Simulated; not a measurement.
The system is RbCeTe2.

```
Ce Te Rb
1.0
     2.32590    1.34286    8.44533
    -2.32590    1.34286    8.44533
     0.00000   -2.68572    8.44533
Ce Te Rb
1 2 1
Direct
  0.00000 0.00000 0.00000
  0.73604 0.73604 0.73604
  0.26396 0.26396 0.26396
  0.50000 0.50000 0.50000
```

Alike in all runs: program unnamed; functional PBEsol; potentials or basis built-in PAW; cutoff 420 eV (not typed: the program's choice for these potentials); k mesh 7 × 7 × 7; occupations fermi-dirac, width 0.05 eV.

Starts and where they ended:

```tsv
start	free energy over the lowest (meV/atom)	net moment (μB)	site or absolute moments (μB)	gap
collinear spin, random start of up to 0.26 μB	0.0	1.00	Ce +1.00; Te -0.02; Rb -0.00	-
no spin polarisation	36.1	-	-	none (metal or under the smearing width)
collinear spin, ferromagnetic start of up to 2.5 μB	0.0	1.00	Ce +1.00; Te -0.02; Rb -0.00	-
collinear spin, ferromagnetic start of up to 1 μB	0.0	1.00	Ce +1.00; Te -0.02; Rb -0.00	-
```

Allowing spin polarisation gains 36 meV/atom. A still lower state may exist.

Caveats: without U or exact exchange the f levels are misplaced, which can shift volumes; the magnetic or orbital state may not be the lowest (some runs); spin-orbit coupling is left out, which moves the levels of the heavy elements (some runs).

Cost: 4 timed runs behind this (PBEsol single point; inputs of 4 atoms) took 39 s to 1.8 min of wall time each, on one thread of Intel Xeon at 2.3 GHz. Launch command: `dft run input.yaml --threads 1 --pin off --max-ram 3584MiB --backend cpu --events-out ev --progress --plain --runs-dir out`. The hosts were shared with other jobs. The program was a development build.
